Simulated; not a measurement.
**KNaCl2: single points about a listed cell**

How do energy, forces, pressure and gap of KNaCl2 change under further strains and shifts, swapped elements, distortions that keep the symmetry? Each case is one self-consistent run.

Computed with an electronic-structure code (DFT PBE, scalar-relativistic, plane waves, PAW, unless a step's input says otherwise).

### Step 1. The starting structure

Symmetry: R-3m, No. 166, trigonal system. Conventional cell: a = 4.173 Å, b = 4.173 Å, c = 20.848 Å, α = 90.00°, β = 90.00°, γ = 120.00°. Around K (site symmetry -3m) lie 6 Cl at 3.09 Å. Na (site symmetry -3m) has 6 Cl at 2.86 Å as nearest neighbours. Cl (site symmetry 3m) has 3 Na at 2.86 Å and 3 K at 3.09 Å as nearest neighbours.

Structure file:

```cif
data_structure
_symmetry_space_group_name_H-M 'P 1'
_symmetry_Int_Tables_number 1
_cell_length_a 7.3552
_cell_length_b 7.3552
_cell_length_c 7.3552
_cell_angle_alpha 32.957
_cell_angle_beta 32.957
_cell_angle_gamma 32.957
_cell_volume 104.79
loop_
_atom_site_label
_atom_site_type_symbol
_atom_site_fract_x
_atom_site_fract_y
_atom_site_fract_z
_atom_site_occupancy
K1 K 0.50000 0.50000 0.50000 1
Na1 Na 0.00000 0.00000 0.00000 1
Cl1 Cl 0.74047 0.74047 0.74047 1
Cl2 Cl 0.25953 0.25953 0.25953 1
```

The structure comes from the Materials Project (structure only).

### Step 2. Substitution of an element, cell strained: Cl → Br, first probe

The change: Br takes all sites of Cl, and lengths are scaled by 1.038 as a first guess of the size; strain xx, yy, zz, yz, xz, xy = +3.7, +3.7, +6.7, +0.0, +0.0, +0.0 %; atoms moved by 0.06 Å root mean square, at most 0.08 Å.

File input.yaml:

```yaml
crystal:
  lattice:
    - [2.2451574644, 1.2962422665, 7.6949153965]
    - [-2.2451574644, 1.2962422665, 7.6949153965]
    - [0.0, -2.5924845329, 7.6949153965]
  atoms:
    - { symbol: K, position: [0.5, 0.5, 0.5] }
    - { symbol: Na, position: [0.0, 0.0, 0.0] }
    - { symbol: Br, position: [0.7363958214, 0.7363958214, 0.7363958214] }
    - { symbol: Br, position: [0.2636041786, 0.2636041786, 0.2636041786] }
basis:
  ecutwfc: 420
kpoints:
  mp_grid: { grid: [6, 6, 6] }
hamiltonian:
  xc: pbe
scf:
  occupations: { method: gaussian, width: 0.1 }
output:
  forces: true
  stress: true
  eigenvalues: true
```

Started as:

```sh
$ dft run input.yaml --threads 1 --pin off --max-ram 1331MiB --backend cpu --events-out ev --progress --plain --runs-dir out
```

What it wrote (excerpt; [...] marks lines left out):

```text
[...]
SCF converged after 6 iterations
Free energy (F): -8597.155526 eV
[...]
E sigma→0 (E₀):  -8597.155526 eV
Fermi energy:    2.824481 eV
[...]
--- Forces (eV/Å), atoms counted from 1 ---
  atom   1  K     -0.00000000     0.00000000     0.00000000
  atom   2  Na    -0.00000000     0.00000000    -0.00000000
  atom   3  Br    -0.00000000     0.00000000     0.31846072
  atom   4  Br     0.00000000    -0.00000000    -0.31846072
[...]
--- Stress (GPa, compression-positive) ---
       -0.333888       0.000000      -0.000000
        0.000000      -0.333888      -0.000000
       -0.000000      -0.000000      -1.129575
  P = ⅓ Tr σ = -0.5991 GPa (-5.991 kbar)
--- Band table (eV; the first three rows and the last of 32) ---
  k-point 0: bands = ["-48.7900", "-27.4903", "-20.7154", "-20.6979", "-20.6979", "-11.6142", "-11.6132", "-10.9641", "-10.9641", "-10.7529", "-0.6155", "0.6057", "0.6057", "0.7933", "0.8630", "0.8630", "4.7842", "7.0736", "7.7402", "8.8607"]
[...]
```

It took 9.1 s on 1 thread of an x86-64 CPU, shared host; peak memory 0.42 GiB.

### Step 3. Substitution of an element, cell strained: Cl → Br

input.yaml: that of step 2 with these lines changed.

```diff
@@ -17,3 +17,3 @@
 scf:
-  occupations: { method: gaussian, width: 0.1 }
+  occupations: { method: gaussian, width: 0.02 }
 output:
```

Started as:

```sh
$ dft run input.yaml --threads 1 --pin off --max-ram 1331MiB --backend cpu --events-out ev --progress --plain --runs-dir out
```

What it wrote (excerpt; [...] marks lines left out):

```text
Warning: RAYON_NUM_THREADS=1 ignored (pool sized by the plan → 1); use --threads N
[...]
Pseudopotentials: kind: paw
Pseudopotential: K, paw, valence charge 9, recommended cutoff 420 eV (normal), K.paw
Pseudopotential: Na, paw, valence charge 9, recommended cutoff 420 eV (normal), Na.paw
Pseudopotential: Br, paw, valence charge 7, recommended cutoff 420 eV (normal), Br.paw
Functional definition: PBE
[...]
Crystal: 4 atoms, lattice volume = 134.366 Å³
Basis set: ecut = 420 eV, 2635 PW (Γ), FFT grids on a1−a3, a2−a3, a3, exchange–correlation on 64×64×120 points (8 copies of the dense FFT grid, shifted against one another)
Bands: 20, of which v1, the nominal top of the filled ones, is band 16 counted from 1 (15 counted from 0)
Symmetry: 12 space group operations
Space group: R-3m (ITA 166), of the structure as read, at distance tolerance 5.1e-5 Å
k-points: 32 of 216
[...]
SCF iter   6: F=-8597.155526 eV  HF=-8597.155526 eV  |F-HF|=1.22e-9  |Δ(HF+E_count)|=   2.34e-8  Δρ=1.42e-6  dr2=2.78e-9  ethr=1.22e-10  ⟨swp⟩=3.1  Hψ=2447  notcnv=0
[...]
SCF converged after 6 iterations
Free energy (F): -8597.155526 eV
[...]
E sigma→0 (E₀):  -8597.155526 eV
Fermi energy:    2.823625 eV
[...]
--- Forces (eV/Å), atoms counted from 1 ---
  atom   1  K     -0.00000000    -0.00000000    -0.00000000
  atom   2  Na    -0.00000000    -0.00000000    -0.00000000
  atom   3  Br    -0.00000000     0.00000000     0.31846605
  atom   4  Br     0.00000000    -0.00000000    -0.31846605
[...]
--- Stress (GPa, compression-positive) ---
       -0.333888       0.000000      -0.000000
        0.000000      -0.333888      -0.000000
       -0.000000      -0.000000      -1.129590
  P = ⅓ Tr σ = -0.5991 GPa (-5.991 kbar)
--- Band table (eV; the first three rows and the last of 32) ---
  k-point 0: bands = ["-48.7899", "-27.4903", "-20.7153", "-20.6978", "-20.6978", "-11.6142", "-11.6132", "-10.9641", "-10.9641", "-10.7529", "-0.6155", "0.6057", "0.6057", "0.7933", "0.8630", "0.8630", "4.7842", "7.0736", "7.7402", "8.8607"]
[...]
```

It took 7.9 s on 1 thread of an x86-64 CPU, shared host; peak memory 0.42 GiB.

### Step 4. Changing settings: occupations.method fermi_dirac, occupations.width 0.15

input.yaml: that of step 3 with these lines changed.

```diff
@@ -17,6 +17,6 @@
 scf:
-  occupations: { method: gaussian, width: 0.02 }
+  occupations: { method: fermi_dirac, width: 0.15 }
 output:
   forces: true
+  eigenvalues: true
   stress: true
-  eigenvalues: true
```

Started as:

```sh
$ dft run input.yaml --threads 1 --pin off --max-ram 1331MiB --backend cpu --events-out ev --progress --plain --runs-dir out
```

What it wrote:

```text
Warning: RAYON_NUM_THREADS=1 ignored (pool sized by the plan → 1); use --threads N
basis.fft_grid_basis auto: the FFT boxes are laid along the combinations [[1, 0, -1], [0, 1, -1], [0, 0, 1]] of the cell's own vectors, 4.490, 4.490 and 8.120 Å long. The dense box has 32×32×60 points. Along the cell's own vectors, as sized, it would have 60×60×60, 3.52 times as many. Of the 12 symmetry operations that the crystal satisfies within crystal.symmetry.tolerance (time reversal apart; of a slab, those that keep its plane) the dense box along the cell's own vectors carries 12, and the one as laid loses 8 of those. basis.fft_grid_basis: typed keeps the cell's own vectors: state it where this run's energies or levels are differenced outside the engine with another run's, or held beside a run that keeps those vectors.
band count auto-derived: 21 (N_el = 32.0; filled up to band 16; 20 by the electrons, moments and atoms)
Engine: dft, x86_64-unknown-linux-gnu
Pseudopotentials: kind: paw
Pseudopotential: K, paw, valence charge 9, recommended cutoff 420 eV (normal), K.paw
Pseudopotential: Na, paw, valence charge 9, recommended cutoff 420 eV (normal), Na.paw
Pseudopotential: Br, paw, valence charge 7, recommended cutoff 420 eV (normal), Br.paw
Functional definition: PBE
  parameter kappa = 0.804
  parameter beta = 0.06672455060314922
  exchange = pbe_x(kappa = kappa, mu = beta*pi^2/3)
  correlation = pbe_c(beta = beta)
Crystal: 4 atoms, lattice volume = 134.366 Å³
Basis set: ecut = 420 eV, 2635 PW (Γ), FFT grids on a1−a3, a2−a3, a3, exchange–correlation on 64×64×120 points (8 copies of the dense FFT grid, shifted against one another)
Bands: 21, of which v1, the nominal top of the filled ones, is band 16 counted from 1 (15 counted from 0)
Symmetry: 12 space group operations
Space group: R-3m (ITA 166), of the structure as read, at distance tolerance 5.1e-5 Å
k-points: 32 of 216
Non-local potential: K, projectors of the file, l = 0: 3, l = 1: 2, l = 2: 2
Non-local potential: Na, projectors of the file, l = 0: 3, l = 1: 2, l = 2: 1
Non-local potential: Br, projectors of the file, l = 0: 2, l = 1: 2, l = 2: 2
PAW form: soft (Blöchl's): semilocal exchange-correlation on the pseudo side does not see the compensation charge
PAW one-centre angular grid: K, 110 points (default); XC on 64 Gauss nodes
PAW one-centre angular grid: Na, 110 points (default); XC on 64 Gauss nodes
PAW one-centre angular grid: Br, 110 points (default); XC on 64 Gauss nodes
Initial density: superposition of atomic densities (neutral atoms: chi_scale 0, normalization atom), corrected by the library's trained network
Initial wavefunctions: pseudopotential atomic-orbital guess
Functional: x = pbe(κ = 0.804, μ = 0.2195149727645171), c = pbe(β = 0.06672455060314922)
SCF iter   1: F=—  HF=-8597.155566 eV  |F-HF|=—  |Δ(HF+E_count)|=         —  Δρ=2.29e-4  dr2=2.29e-4  ethr=1.77e-3  ⟨swp⟩=8.0  Hψ=3694  notcnv=0
preconditioner: auto → Resta (q_TF=auto, 2.148 Å⁻¹)  ε∞=2.3  [insulator: Δε(μ)=3.919 eV  Ē_g=12.952 eV  σ=0.150 eV  W_gap=1.00  n_scr=28 (ndim 8)  ℏωp=15.0 eV  f_vac=0.068  D(μ)=0.00/eV (n_scr^D=0)  ε∞_Penn≈2.3]
SCF iter   2: F=—  HF=-8597.155508 eV  |F-HF|=—  |Δ(HF+E_count)|=   5.79e-5  Δρ=1.74e-4  dr2=5.62e-5  ethr=7.17e-7  ⟨swp⟩=3.0  Hψ=1572  notcnv=0
SCF iter   3: F=—  HF=-8597.155511 eV  |F-HF|=—  |Δ(HF+E_count)|=   2.69e-6  Δρ=7.15e-5  dr2=7.97e-6  ethr=1.76e-7  ⟨swp⟩=2.0  Hψ=871  notcnv=0
SCF iter   4: F=—  HF=-8597.155525 eV  |F-HF|=—  |Δ(HF+E_count)|=   1.40e-5  Δρ=1.91e-5  dr2=7.51e-7  ethr=2.49e-8  ⟨swp⟩=2.0  Hψ=1017  notcnv=0
iter 5 did not close the SCF: its close was put off for the readings that it lacked (scf_convergence_deferred on its scf_iter line)
SCF iter   5: F=-8597.155526 eV  HF=-8597.155526 eV  |F-HF|=1.68e-8  |Δ(HF+E_count)|=   1.25e-6  Δρ=3.04e-6  dr2=2.26e-8  ethr=2.35e-9  ⟨swp⟩=2.0  Hψ=1007  notcnv=0
SCF iter   6: F=-8597.155526 eV  HF=-8597.155526 eV  |F-HF|=9.09e-12  |Δ(HF+E_count)|=   2.74e-8  Δρ=8.79e-7  dr2=1.48e-9  ethr=7.05e-11  ⟨swp⟩=4.7  Hψ=3237  notcnv=0
SCF 1 converged in 6 iterations: F = -8597.155526 eV  dr2 = 1.48e-9
SCF converged after 6 iterations
Free energy (F): -8597.155526 eV
Harris-Foulkes:  -8597.155526 eV  (|F-HF|=9.09e-12)
Internal energy: -8597.155525 eV  (E = F + TS)
E sigma→0 (E₀):  -8597.155525 eV
Entropy (-TS):   -0.000001 eV (-0.000 meV/atom)
Fermi energy:    3.146872 eV
--- Per-component energies (eV) ---
  E_band       = -385.829193
  E_kinetic    = 641.944820
  E_local      = -2511.870639  (includes V_loc(G=0)·N_el)
  E_nonlocal   = 267.903255
  E_hartree    = 865.717119
  E_xc         = -704.278273
  E_vxc        = -423.475688  (∫ρ·V_xc dr)
  E_paw        = -5538.103279  (= ΣΔE_a)
  E_vpaw       = -91.765139  (= ΣTr[D̂ρ^β])
  E_aug_tail   = -0.000033  (compensation charges beyond the density's cutoff)
  E_ewald      = -1618.468495
  E_smearing   = -0.000001  (= −TS)
  E_closure    = 0.000000  (closes the sum)
  Σ components = -8597.155526   (vs F -8597.155526, Δ=0.00e0)
--- Forces (eV/Å), atoms counted from 1 ---
  atom   1  K     -0.00000000     0.00000000     0.00000000
  atom   2  Na    -0.00000000     0.00000000     0.00000000
  atom   3  Br    -0.00000000     0.00000000     0.31845767
  atom   4  Br     0.00000000    -0.00000000    -0.31845767
  max |Σ_I F_I| component: 5.55e-17 eV/Å
--- Stress (GPa, compression-positive) ---
       -0.333888       0.000000      -0.000000
        0.000000      -0.333888      -0.000000
       -0.000000      -0.000000      -1.129578
  P = ⅓ Tr σ = -0.5991 GPa (-5.991 kbar)
--- Band table (eV; the first three rows and the last of 32) ---
  k-point 0: bands = ["-48.7899", "-27.4903", "-20.7154", "-20.6979", "-20.6979", "-11.6142", "-11.6132", "-10.9641", "-10.9641", "-10.7529", "-0.6155", "0.6057", "0.6057", "0.7933", "0.8630", "0.8630", "4.7842", "7.0736", "7.7402", "8.8607", "8.8607"]
  k-point 1: bands = ["-48.7899", "-27.4890", "-20.7150", "-20.6992", "-20.6981", "-11.6106", "-11.5716", "-10.9694", "-10.9551", "-10.7845", "-0.4900", "0.3191", "0.4773", "0.5391", "0.7620", "0.8095", "5.4292", "7.4405", "7.9723", "8.6872", "9.1895"]
  k-point 2: bands = ["-48.7899", "-27.4864", "-20.7142", "-20.7020", "-20.6987", "-11.5812", "-11.5055", "-10.9799", "-10.9456", "-10.8419", "-0.3717", "-0.1451", "0.0894", "0.4085", "0.6157", "0.7123", "6.6568", "7.3195", "8.2236", "8.5970", "9.2021"]
  k-point 31: bands = ["-48.7899", "-27.4903", "-20.7154", "-20.6979", "-20.6979", "-11.7391", "-11.4578", "-10.9641", "-10.9641", "-10.7854", "-0.2668", "0.2443", "0.6772", "0.6772", "0.7851", "0.7851", "6.0382", "6.1394", "7.3712", "9.0493", "9.0493"]
```

It took 10 s on 1 thread of an x86-64 CPU, shared host; peak memory 0.42 GiB.

```
    run     ending       energy change  pressure (GPa)  gap (eV)  force (eV/Å)  cycles   time
 step 3  converged                   0            -0.6      3.92          0.32       6  7.9 s
variant  converged  0.0 meV/atom (σ→0)            -0.6      3.92          0.32       6   10 s
```

Changing the smearing hardly moves the energy: 0.0 meV/atom.

(Part 1 of 2 ends here.)
